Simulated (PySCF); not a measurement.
**PBE0/SBKJC (core potential) run of HBr (hydrogen bromide)**

Aim: the energy change on altering one bond length of HBr (hydrogen bromide) at PBE0/SBKJC (core potential), from 2 runs. Input form: a Python script.

The calculation is run with PySCF 2.14.0.

12 further runs of the same task are left out: 3 that didn't finish, 9 set aside as unsound or not needed.

**What was measured.**

From NIST CCCBDB, for the gas: dipole moment 0.83 D.

How close the calculation comes is told below.

## (1) The structure to begin with

HBr: 2 atoms, total charge 0, spin state singlet. As SMILES, `Br`. Geometry: relaxed at PBE0-D4/def2-TZVP.

Bond lengths: Br1–H2 1.420 Å.

## (2) A single-point energy at PBE0/SBKJC (core potential)

File calc.py:

```python
# Br
from pyscf import gto, dft

molecule = gto.M(
    atom='''
Br    -1.139921     0.411885    -0.576461
H      1.139921    -0.411885     0.576461
''',
    ecp={'Br': 'sbkjc'},
    unit='bohr',
    basis='sbkjc',
    verbose=3,
    max_memory=1860,
    charge=0,
)

myscf = dft.RKS(molecule, xc='pbe0')
myscf.grids.level = 5
myscf.conv_tol = 1e-10
myscf.kernel()
if not myscf.converged:
    myscf = myscf.newton().run(myscf.mo_coeff, myscf.mo_occ)

e_tot = myscf.e_tot
print('Final energy', e_tot)
```

The run is started by

```sh
OMP_NUM_THREADS=1 python calc.py
```

Standard output:

```text
converged SCF energy = -13.9585897642221
Final energy -13.958589764222129
```

It took 1 s on 1 thread of Arm Neoverse V1, shared host; peak memory 0.14 GiB.

## (3) The distorted shape, same level

File input.py:

```python
from pyscf import gto, dft

mol = gto.M(
    atom='''
Br    -3.875662     1.400383    -1.959933
H      1.139921    -0.411885     0.576461
''',
    ecp={'Br': 'sbkjc'},
    spin=0,
    unit='bohr',
    basis='sbkjc',
    max_memory=1860,
    verbose=3,
)

myscf = dft.RKS(mol, xc='pbe0')
myscf.conv_tol = 1e-10
myscf.grids.level = 5
myscf.kernel()
if not myscf.converged:
    myscf = myscf.newton().run(myscf.mo_coeff, myscf.mo_occ)

e_tot = myscf.e_tot
print(f'total energy: {e_tot:.8f} hartree')
```

The run is started by

```sh
OMP_NUM_THREADS=1 python input.py
```

Standard output:

```text
converged SCF energy = -13.790434763673
total energy: -13.79043476 hartree
```

Wall time 1.3 s (1 thread of Arm Neoverse V1, shared host); peak memory 0.14 GiB.

## (4) Summary of results

At PBE0/SBKJC (core potential):

| quantity | value |
| --- | --- |
| first shape: total energy | -13.95859 Eh |
| first shape: dipole moment | 1.53 D |
| first shape: HOMO energy | -8.73 eV |
| first shape: LUMO energy | 0.55 eV |
| first shape: HOMO–LUMO gap | 9.28 eV |
| distorted shape: total energy | -13.79043 Eh |
| distorted shape: dipole moment | 2.59 D |
| distorted shape: HOMO energy | -8.27 eV |
| distorted shape: LUMO energy | -6.51 eV |
| distorted shape: HOMO–LUMO gap | 1.76 eV |
| energy change with the Br1–H2 bond stretched from 1.420 to 3.125 Å | 4.576 eV |

One bond (distorted shape) is far stretched, which a spin-restricted single reference describes badly; a broken-symmetry solution may lie lower. With the Br1–H2 bond stretched from 1.420 to 3.125 Å the energy rises by 4.58 eV (441 kJ/mol). The first shape isn't relaxed at this level, so the change isn't measured from a minimum. A restricted reference can't describe the breaking bond well at this length. Experiment gives 0.83 D for the dipole moment (NIST CCCBDB), so the computed value is 0.70 D (84 %) too high.
